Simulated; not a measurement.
# Bi2S2O: properties at the relaxed cell

Aim: for Bi2S2O, compute bands, density of states and charges, get the carriers' masses and compare with the cell as listed.

Method: DFT PBEsol, scalar-relativistic, plane waves, PAW.

1 further run of the same task is left out (set aside as unsound or not needed). Runs told in other sessions of the task aren't counted.

**1. The structure to begin with**

The structure is tetragonal, space group P4/nmm (No. 129). The conventional cell has a = 3.934 Å, b = 3.934 Å, c = 13.864 Å, α = 90.00°, β = 90.00°, γ = 90.00°. Bi (site symmetry 4mm) has 5 S at 2.51 to 2.81 Å in its first shell of neighbours. Bi (site symmetry 4mm) is surrounded by 4 O at 2.34 Å. S (site symmetry 4mm) has 4 Bi at 2.81 Å in its first shell of neighbours. S (site symmetry 4mm) has 1 Bi at 2.51 Å in its first shell of neighbours. O (site symmetry -4m2) is surrounded by 4 Bi at 2.34 Å.

Structure file:

```
Bi S O
1.0
     3.93365    0.00000    0.00000
     0.00000    3.93365    0.00000
     0.00000    0.00000   13.86391
Bi S O
4 4 2
Direct
  0.00000 0.50000 0.86800
  0.50000 0.00000 0.13200
  0.50000 0.00000 0.59088
  0.00000 0.50000 0.40912
  0.50000 0.00000 0.89567
  0.00000 0.50000 0.10433
  0.00000 0.50000 0.68673
  0.50000 0.00000 0.31327
  0.00000 0.00000 0.50000
  0.50000 0.50000 0.50000
```

It goes back to an entry of the Materials Project, which need not be the stable form.

This cell was relaxed beforehand with the same method: volume 21.45 Å³/atom, gap on the mesh 0.94 eV.

**2. Electronic structure at the relaxed geometry**

Contents of input.yaml:

```yaml
crystal:
  lattice:
    - [3.9336547114, 0.0, 0.0]
    - [0.0, 3.9336547114, 0.0]
    - [0.0, 0.0, 13.8639097857]
  atoms:
    - { symbol: Bi, position: [0.0, 0.5, 0.8680008329] }
    - { symbol: Bi, position: [0.5, 0.0, 0.1319991671] }
    - { symbol: Bi, position: [0.5, 0.0, 0.590878149] }
    - { symbol: Bi, position: [0.0, 0.5, 0.409121851] }
    - { symbol: S, position: [0.5, 0.0, 0.8956685052] }
    - { symbol: S, position: [0.0, 0.5, 0.1043314948] }
    - { symbol: S, position: [0.0, 0.5, 0.6867295308] }
    - { symbol: S, position: [0.5, 0.0, 0.3132704692] }
    - { symbol: O, position: [0.0, 0.0, 0.5] }
    - { symbol: O, position: [0.5, 0.5, 0.5] }
basis:
  ecutwfc: 420
kpoints:
  mp_grid: { grid: [8, 8, 2] }
  band_path:
    path:
      - [[0.0, 0.0, 0.0], [0.0, 0.5, 0.0], [0.5, 0.5, 0.0], [0.0, 0.0, 0.0], [0.0, 0.0, 0.5], [0.0, 0.5, 0.5], [0.5, 0.5, 0.5], [0.0, 0.0, 0.5]]
      - [[0.0, 0.5, 0.0], [0.0, 0.5, 0.5]]
      - [[0.5, 0.5, 0.0], [0.5, 0.5, 0.5]]
    npoints: 14
hamiltonian:
  xc: pbesol
scf:
  occupations: { method: gaussian, width: 0.02 }
  n_extra_bands: 25
output:
  forces: true
  stress: true
  eigenvalues: true
  populations: true
  dos: { projected: true, de: 0.02, nscf_kmesh: { grid: [12, 12, 3] } }
  bader: true
  write_density: true
  write_potential: true
  elf: true
  volumetric_format: npy
```

Started as:

```
> dft run input.yaml --threads 2 --pin off --max-ram 5120MiB --backend cpu --events-out ev --progress --plain --runs-dir out
```

The log of the run:

```text
Warning: RAYON_NUM_THREADS=2 ignored (pool sized by the plan → 2); use --threads N
scf.n_extra_bands = 25 over 48 filled bands (N_el = 96.0): the run solves 73 bands
Engine: dft, aarch64-unknown-linux-gnu
Pseudopotentials: kind: paw
Pseudopotential: Bi, paw, valence charge 15, recommended cutoff 420 eV (normal), Bi.paw
Pseudopotential: S, paw, valence charge 6, recommended cutoff 420 eV (normal), S.paw
Pseudopotential: O, paw, valence charge 6, recommended cutoff 420 eV (normal), O.paw
Functional definition: PBEsol
  exchange = pbesol_x
  correlation = pbesol_c
Crystal: 10 atoms, lattice volume = 214.525 Å³
Basis set: ecut = 420 eV, 4231 PW (Γ), exchange–correlation on 54×54×192 points (8 copies of the dense FFT grid, shifted against one another)
Bands: 73, of which v1, the nominal top of the filled ones, is band 48 counted from 1 (47 counted from 0)
Symmetry: 16 space group operations
Space group: P4/nmm (ITA 129), of the structure as read, at distance tolerance 6.0e-5 Å
k-points: 30 of 128
Non-local potential: Bi, projectors of the file, l = 0: 2, l = 1: 2, l = 2: 2, l = 3: 2
Non-local potential: S, projectors of the file, l = 0: 2, l = 1: 2, l = 2: 2
Non-local potential: O, projectors of the file, l = 0: 2, l = 1: 2, l = 2: 1
PAW form: soft (Blöchl's): semilocal exchange-correlation on the pseudo side does not see the compensation charge
PAW frozen core: Bi, regenerated for the run's functional, and the local potential with it (the file was generated under x = pbe(κ = 0.804, μ = 0.2195149727645171), c = pbe(β = 0.06672455060314922))
PAW frozen core: S, regenerated for the run's functional, and the local potential with it (the file was generated under x = pbe(κ = 0.804, μ = 0.2195149727645171), c = pbe(β = 0.06672455060314922))
PAW frozen core: O, regenerated for the run's functional, and the local potential with it (the file was generated under x = pbe(κ = 0.804, μ = 0.2195149727645171), c = pbe(β = 0.06672455060314922))
PAW one-centre angular grid: Bi, 590 points (default); XC on 64 Gauss nodes
PAW one-centre angular grid: S, 110 points (default); XC on 64 Gauss nodes
PAW one-centre angular grid: O, 110 points (default); XC on 64 Gauss nodes
Initial density: superposition of atomic densities (neutral atoms: chi_scale 0, normalization atom), corrected by the library's trained network
Initial wavefunctions: pseudopotential atomic-orbital guess
Functional: x = pbesol(κ = 0.804, μ = 0.12345679012345678), c = pbesol(β = 0.046)
SCF iter   1: F=—  HF=-53631.334437 eV  |F-HF|=—  |Δ(HF+E_count)|=         —  Δρ=9.61e-3  dr2=3.06e-1  ethr=1.77e-3  ⟨swp⟩=6.0  Hψ=9656  notcnv=0  defer=312
preconditioner: auto → Resta (q_TF=auto, 2.386 Å⁻¹)  ε∞=2.6  [insulator: Δε(μ)=0.922 eV  Ē_g=19.436 eV  σ=0.020 eV  W_gap=1.00  n_scr=50 (ndim 8)  ℏωp=24.8 eV  f_vac=0.001  D(μ)=0.00/eV (n_scr^D=0)  ε∞_Penn≈2.6]
SCF iter   2: F=—  HF=-53631.289222 eV  |F-HF|=—  |Δ(HF+E_count)|=   4.52e-2  Δρ=4.11e-3  dr2=6.36e-2  ethr=3.18e-4  ⟨swp⟩=2.0  Hψ=2628  notcnv=0  defer=524
SCF iter   3: F=—  HF=-53631.277896 eV  |F-HF|=—  |Δ(HF+E_count)|=   1.13e-2  Δρ=6.30e-4  dr2=1.66e-3  ethr=6.62e-5  ⟨swp⟩=2.0  Hψ=2360  notcnv=0  defer=554
SCF iter   4: F=—  HF=-53631.277758 eV  |F-HF|=—  |Δ(HF+E_count)|=   1.38e-4  Δρ=1.53e-4  dr2=1.26e-4  ethr=1.73e-6  ⟨swp⟩=2.4  Hψ=2732  notcnv=0  defer=555
SCF iter   5: F=—  HF=-53631.277738 eV  |F-HF|=—  |Δ(HF+E_count)|=   2.01e-5  Δρ=4.44e-5  dr2=3.53e-6  ethr=1.31e-7  ⟨swp⟩=2.6  Hψ=2790  notcnv=0  defer=555
SCF iter   6: F=—  HF=-53631.278065 eV  |F-HF|=—  |Δ(HF+E_count)|=   3.27e-4  Δρ=1.16e-5  dr2=6.25e-7  ethr=3.67e-9  ⟨swp⟩=2.0  Hψ=3124  notcnv=0  defer=555
SCF iter   7: F=-53631.278066 eV  HF=-53631.278066 eV  |F-HF|=1.76e-8  |Δ(HF+E_count)|=   1.80e-7  Δρ=2.78e-6  dr2=2.38e-8  ethr=1.04e-10  ⟨swp⟩=18.3  Hψ=19259  notcnv=0
SCF 1 converged in 7 iterations: F = -53631.278066 eV  dr2 = 2.38e-8
NSCF: frozen V_eff on 129 k-points
NSCF: frozen V_eff on 56 k-points
SCF converged after 7 iterations
Free energy (F): -53631.278066 eV
Harris-Foulkes:  -53631.278066 eV  (|F-HF|=1.76e-8)
Internal energy: -53631.278066 eV  (E = F + TS)
E sigma→0 (E₀):  -53631.278066 eV
Fermi energy:    9.229236 eV
--- Per-component energies (eV) ---
  E_band       = -396.434442
  E_kinetic    = 1979.477473
  E_local      = -8662.970271  (includes V_loc(G=0)·N_el)
  E_nonlocal   = 2472.949674
  E_hartree    = 3085.661881
  E_xc         = -1134.120126
  E_vxc        = -1116.005758  (∫ρ·V_xc dr)
  E_paw        = -44678.675226  (= ΣΔE_a)
  E_vpaw       = -1241.214471  (= ΣTr[D̂ρ^β])
  E_aug_tail   = 0.002995  (compensation charges beyond the density's cutoff)
  E_ewald      = -6694.281847
  E_core_change = 0.677382  (= ΣΔE_core)
  E_smearing   = -0.000000  (= −TS)
  E_closure    = 0.000000  (closes the sum)
  Σ components = -53631.278066   (vs F -53631.278066, Δ=0.00e0)
--- Forces (eV/Å), atoms counted from 1 ---
  atom   1  Bi     0.00000000     0.00000000     0.00246909
  atom   2  Bi     0.00000000    -0.00000000    -0.00246909
  atom   3  Bi     0.00000000     0.00000000     0.00407052
  atom   4  Bi     0.00000000     0.00000000    -0.00407052
  atom   5  S      0.00000000     0.00000000    -0.00474895
  atom   6  S      0.00000000     0.00000000     0.00474895
  atom   7  S     -0.00000000     0.00000000    -0.00041224
  atom   8  S     -0.00000000     0.00000000     0.00041224
  atom   9  O      0.00000000     0.00000000    -0.00000000
  atom  10  O      0.00000000     0.00000000    -0.00000000
  max |Σ_I F_I| component: 2.69e-17 eV/Å
--- Stress (GPa, compression-positive) ---
       -0.040475       0.000000       0.000000
        0.000000      -0.040475       0.000000
        0.000000       0.000000      -0.012008
  P = ⅓ Tr σ = -0.0310 GPa (-0.310 kbar)
--- Band table (eV; the first three rows and the last of 30) ---
  k-point 0: bands = ["-14.0315", "-14.0303", "-13.9912", "-13.9903", "-13.9846", "-13.9798", "-13.9178", "-13.9178", "-13.9136", "-13.9136", "-13.7538", "-13.5788", "-13.5788", "-13.5766", "-13.5624", "-13.5448", "-13.5153", "-13.5123", "-13.5123", "-13.4889", "-10.1242", "-7.6589", "-5.4603", "-5.0494", "-3.4973", "-3.1760", "-0.8884", "0.4553", "0.8264", "1.9074", "3.6431", "3.6431", "4.6574", "5.3169", "5.3169", "5.7144", "5.7144", "6.1463", "6.4340", "6.6202", "6.6202", "7.2837", "7.5630", "7.5630", "7.7153", "7.8464", "7.9488", "7.9488", "10.2211", "11.0006", "12.6075", "12.7845", "12.8625", "12.8625", "13.5903", "13.7431", "13.7431", "13.7436", "14.2007", "14.2007", "15.0380", "15.3514", "15.3514", "15.7351", "15.7988", "16.6532", "16.8396", "16.8396", "18.5083", "19.0109", "19.1868", "19.1943", "19.3619"]
  k-point 1: bands = ["-14.0315", "-14.0303", "-13.9912", "-13.9903", "-13.9846", "-13.9798", "-13.9178", "-13.9178", "-13.9136", "-13.9136", "-13.7538", "-13.5788", "-13.5788", "-13.5766", "-13.5624", "-13.5448", "-13.5153", "-13.5123", "-13.5123", "-13.4889", "-10.1242", "-7.6589", "-5.4742", "-5.0175", "-3.6271", "-3.0418", "-0.8884", "0.1917", "1.2747", "1.6932", "3.6435", "3.6435", "4.6185", "5.3050", "5.3050", "5.7337", "5.7337", "6.3596", "6.4340", "6.6149", "6.6149", "7.1064", "7.5415", "7.5415", "7.6992", "7.7914", "7.9684", "7.9684", "10.3333", "11.1291", "12.5456", "12.7928", "12.9766", "12.9766", "13.3610", "13.4304", "13.4304", "13.5559", "14.4662", "14.4662", "15.2882", "15.2882", "15.3523", "15.3966", "16.3512", "16.8474", "16.8474", "17.0725", "17.9819", "18.5093", "19.1784", "19.2769", "19.2842"]
  k-point 2: bands = ["-14.0267", "-14.0257", "-13.9943", "-13.9935", "-13.9811", "-13.9766", "-13.9195", "-13.9174", "-13.9158", "-13.9135", "-13.7493", "-13.5800", "-13.5774", "-13.5684", "-13.5604", "-13.5428", "-13.5295", "-13.5265", "-13.5046", "-13.4906", "-10.0192", "-7.7263", "-5.3351", "-4.9297", "-3.4083", "-3.1284", "-1.0438", "0.2116", "0.4627", "1.5295", "3.6683", "3.7474", "4.4955", "5.3918", "5.4693", "5.8623", "6.0283", "6.2229", "6.4892", "6.5072", "6.6044", "6.9291", "7.5121", "7.6206", "7.7015", "7.8823", "7.9825", "8.0131", "10.7797", "11.3014", "12.3614", "12.5337", "12.5665", "12.6951", "13.1845", "13.2273", "13.6156", "13.7514", "13.8594", "14.5356", "14.7163", "14.9641", "15.5308", "16.0146", "16.1034", "16.5433", "16.7595", "17.1254", "18.3158", "18.4394", "19.3035", "19.4214", "19.6305"]
  k-point 29: bands = ["-14.0510", "-14.0510", "-13.9613", "-13.9613", "-13.9450", "-13.9450", "-13.9303", "-13.9303", "-13.9240", "-13.9240", "-13.7497", "-13.7497", "-13.5538", "-13.5538", "-13.5157", "-13.5157", "-13.5108", "-13.5108", "-13.4922", "-13.4922", "-8.4437", "-8.4437", "-3.1404", "-3.1404", "-2.8425", "-2.8425", "-1.7173", "-1.7173", "-0.5599", "-0.5599", "3.0660", "3.0660", "3.5986", "3.5986", "3.7931", "3.7931", "4.9866", "4.9866", "5.9175", "5.9175", "6.1513", "6.1513", "7.2477", "7.2477", "7.4066", "7.4066", "7.7048", "7.7048", "11.9199", "11.9199", "12.4783", "12.4783", "12.6389", "12.6389", "13.5385", "13.5385", "14.3247", "14.3247", "14.8963", "14.8963", "15.5957", "15.5957", "17.9879", "17.9879", "18.4684", "18.4684", "19.0510", "19.0510", "19.5359", "19.5359", "21.0442", "21.0442", "21.4906"]
--- Löwdin populations: 10 sites ---
  site symbol       q [e]
     0     Bi     14.2257
     1     Bi     14.2257
     2     Bi     13.7766
     3     Bi     13.7766
     4      S      6.4995
     5      S      6.4995
     6      S      6.5090
     7      S      6.5090
     8      O      6.7708
     9      O      6.7708
  spilling = 0.004550 (of n_electrons = 96.000000)
--- Bader charges: 10 sites ---
  site symbol  charge [e]  shift [e]
     0     Bi      1.2129     0.0011
     1     Bi      1.2129     0.0011
     2     Bi      1.7220     0.0016
     3     Bi      1.7220     0.0016
     4      S     -0.8945     0.0000
     5      S     -0.8945     0.0000
     6      S     -0.8816     0.0011
     7      S     -0.8816     0.0011
     8      O     -1.1589     0.0016
     9      O     -1.1589     0.0016
  estimated error of the sums over rays = 2.5e-4 e
```

Run time: 88 s. Hardware: 2 threads of Arm Neoverse V2, shared host; peak memory 1.2 GiB.

Site by site:

| atom | Löwdin electrons | Bader charge (e) | Bader volume (Å³) |
| --- | --- | --- | --- |
| Bi1 | 14.23 | +1.21 | 22.7 |
| Bi2 | 14.23 | +1.21 | 22.7 |
| Bi3 | 13.78 | +1.72 | 19.2 |
| Bi4 | 13.78 | +1.72 | 19.2 |
| S5 | 6.50 | -0.89 | 26.8 |
| S6 | 6.50 | -0.89 | 26.8 |
| S7 | 6.51 | -0.88 | 26.8 |
| S8 | 6.51 | -0.88 | 26.8 |
| O9 | 6.77 | -1.16 | 11.8 |
| O10 | 6.77 | -1.16 | 11.8 |

The Löwdin counts miss 0.44 of the 96 electrons, which the atomic orbitals do not span, so they are no charges.

bands.tsv at the labelled points (eV, zero at the valence-band top; the bands nearest the gap):

| point | band 45 | band 46 | band 47 | band 48 | band 49 | band 50 | band 51 | band 52 |
| --- | --- | --- | --- | --- | --- | --- | --- | --- |
| Γ | -1.10 | -0.97 | -0.86 | -0.86 | 1.41 | 2.19 | 3.80 | 3.97 |
| X | -0.49 | -0.49 | -0.05 | -0.05 | 0.89 | 0.89 | 1.41 | 1.41 |
| M | -1.41 | -1.41 | -1.27 | -1.27 | 2.88 | 2.88 | 3.94 | 3.94 |
| Γ | -1.10 | -0.97 | -0.86 | -0.86 | 1.41 | 2.19 | 3.80 | 3.97 |
| Z | -1.11 | -1.02 | -0.84 | -0.84 | 1.52 | 2.32 | 3.73 | 3.98 |
| R | -0.52 | -0.52 | -0.05 | -0.05 | 0.89 | 0.89 | 1.40 | 1.40 |
| A | -1.41 | -1.41 | -1.11 | -1.11 | 3.11 | 3.11 | 3.67 | 3.67 |
| Z | -1.11 | -1.02 | -0.84 | -0.84 | 1.52 | 2.32 | 3.73 | 3.98 |
| X | -0.49 | -0.49 | -0.05 | -0.05 | 0.89 | 0.89 | 1.41 | 1.41 |
| R | -0.52 | -0.52 | -0.05 | -0.05 | 0.89 | 0.89 | 1.40 | 1.40 |
| M | -1.41 | -1.41 | -1.27 | -1.27 | 2.88 | 2.88 | 3.94 | 3.94 |
| A | -1.41 | -1.41 | -1.11 | -1.11 | 3.11 | 3.11 | 3.67 | 3.67 |

Highest filled and lowest empty level along the path:

```
distance (1/Å)  highest filled (eV)  lowest empty (eV)
          0.00                -0.86               1.41
          0.23                -0.79               2.11
          0.46                -0.58               2.11
          0.68                -0.07               0.96
          0.91                -0.30               1.11
          1.14                -0.76               2.46
          1.37                -1.06               2.96
          1.60                -1.27               2.88
          1.92                -0.86               2.52
          2.24                -0.45               1.51
          2.57                -0.73               1.79
          2.76                -0.86               1.41
          2.82                -0.85               1.44
          2.89                -0.85               1.49
          2.95                -0.84               1.52
          3.18                -0.67               2.21
          3.41                -0.48               1.99
          3.64                -0.10               0.96
          3.87                -0.33               1.16
          4.09                -1.06               2.67
          4.32                -1.18               3.08
          4.55                -1.11               3.11
          4.87                -0.98               2.80
          5.20                -0.30               1.50
          5.52                -0.66               1.90
          5.70                -0.05               0.89
          5.76                -0.05               0.89
          5.83                -0.05               0.89
          5.89                -0.05               0.89
          5.94                -1.26               2.89
          6.00                -1.20               2.95
          6.07                -1.14               3.05
          6.13                -1.11               3.11
```

States per cell in windows of 1 eV, from dos.tsv and pdos.tsv (zero at the valence-band top):

```csv
from,to,total,Bi 6p,S 3p,O 2p
-8,-7,0.37,0.01,0.01,0.01
-7,-6,0.00,0.00,0.00,0.00
-6,-5,2.67,0.87,0.64,1.07
-5,-4,4.68,1.52,1.69,1.29
-4,-3,6.41,1.78,2.51,1.80
-3,-2,7.21,1.55,2.93,2.31
-2,-1,9.21,0.62,6.04,2.02
-1,0,5.81,0.34,4.09,0.75
0,1,0.03,0.02,0.01,0.00
1,2,2.00,1.29,0.37,0.03
2,3,3.93,2.43,0.75,0.14
3,4,6.62,3.82,1.35,0.42
4,5,6.65,3.74,1.18,0.60
5,6,4.47,2.31,0.77,0.42
```

Below -8 eV lie 60 or so more states.

Density in a lattice plane of the grid's cell (edges 3.93 and 13.86 Å, at 0.000 of the third edge), which holds Bi and S and O.

Ten even steps from ' ' (0.02 e/Å³) to '@' (7.83 e/Å³):
```
      ..    
    ..  ..  
      ..    
            
            
            
      ::    
    ==@@==  
..  ..++..  
@@::      ::
..          
            
      ..    
    ..  ..  
      ..    
      ..    
    --@@--  
    ::**::  
            
            
```
Columns run along the first of these edges and rows up along the second, over one cell in 6 and 20 even steps from the bottom left corner. Atoms in the plane (fractional): Bi at (0.50, 0.13), Bi at (0.50, 0.59), S at (0.50, 0.90), S at (0.50, 0.31), O at (0.00, 0.50).

ELF in the same plane.

Ten even steps from '0' (0.01) to '9' (0.90):
```
039993
058085
049994
005850
000000
001310
015551
024342
854245
281218
860006
004740
059695
079097
037873
013431
024142
024142
003530
002320
```
Columns run along the first of these edges and rows up along the second, over one cell in 6 and 20 even steps from the bottom left corner. Atoms in the plane (fractional): Bi at (0.50, 0.13), Bi at (0.50, 0.59), S at (0.50, 0.90), S at (0.50, 0.31), O at (0.00, 0.50).

Both are smooth fields of the valence electrons: close to the nuclei they are not physical.

Maxima of ELF outside the ion cores: 0.92 in the shell around S, 0.9 Å from S; 0.89 beside S, off the lines to its neighbours, 0.9 Å from S; 0.83 in the shell around O, 0.6 Å from O.

**3. Band edges anywhere in the zone**

Contents of input.yaml:

```yaml
crystal:
  lattice:
    - [3.9336547114, 0.0, 0.0]
    - [0.0, 3.9336547114, 0.0]
    - [0.0, 0.0, 13.8639097857]
  atoms:
    - { symbol: Bi, position: [0.0, 0.5, 0.8680008329] }
    - { symbol: Bi, position: [0.5, 0.0, 0.1319991671] }
    - { symbol: Bi, position: [0.5, 0.0, 0.590878149] }
    - { symbol: Bi, position: [0.0, 0.5, 0.409121851] }
    - { symbol: S, position: [0.5, 0.0, 0.8956685052] }
    - { symbol: S, position: [0.0, 0.5, 0.1043314948] }
    - { symbol: S, position: [0.0, 0.5, 0.6867295308] }
    - { symbol: S, position: [0.5, 0.0, 0.3132704692] }
    - { symbol: O, position: [0.0, 0.0, 0.5] }
    - { symbol: O, position: [0.5, 0.5, 0.5] }
basis:
  ecutwfc: 420
kpoints:
  mp_grid: { grid: [8, 8, 2] }
  band_path: { path: [VBM, CBM], npoints: 2 }
hamiltonian:
  xc: pbesol
scf:
  occupations: { method: gaussian, width: 0.02 }
output:
  forces: false
  stress: false
  eigenvalues: true
checkpoint:
  read: start.run
  write: ck
  compress: false
  write_wavefunctions: false
  write_every: 100000
```

Started as:

```
> dft run input.yaml --threads 2 --pin off --max-ram 5120MiB --backend cpu --events-out ev --progress --plain --runs-dir out
```

The log of the run, cut to the lines that bear on the results:

```text
[...]
SCF converged after 7 iterations
Free energy (F): -53631.278156 eV
[...]
E sigma→0 (E₀):  -53631.278156 eV
Fermi energy:    9.229206 eV
[...]
--- Band table (eV; the first three rows and the last of 30) ---
[...]
```

Run time: 51 s. Hardware: 2 threads of Arm Neoverse V2, shared host; peak memory 0.6 GiB.

start.run is the saved state of the run that this one goes on from.

[end of part 1 of 2]
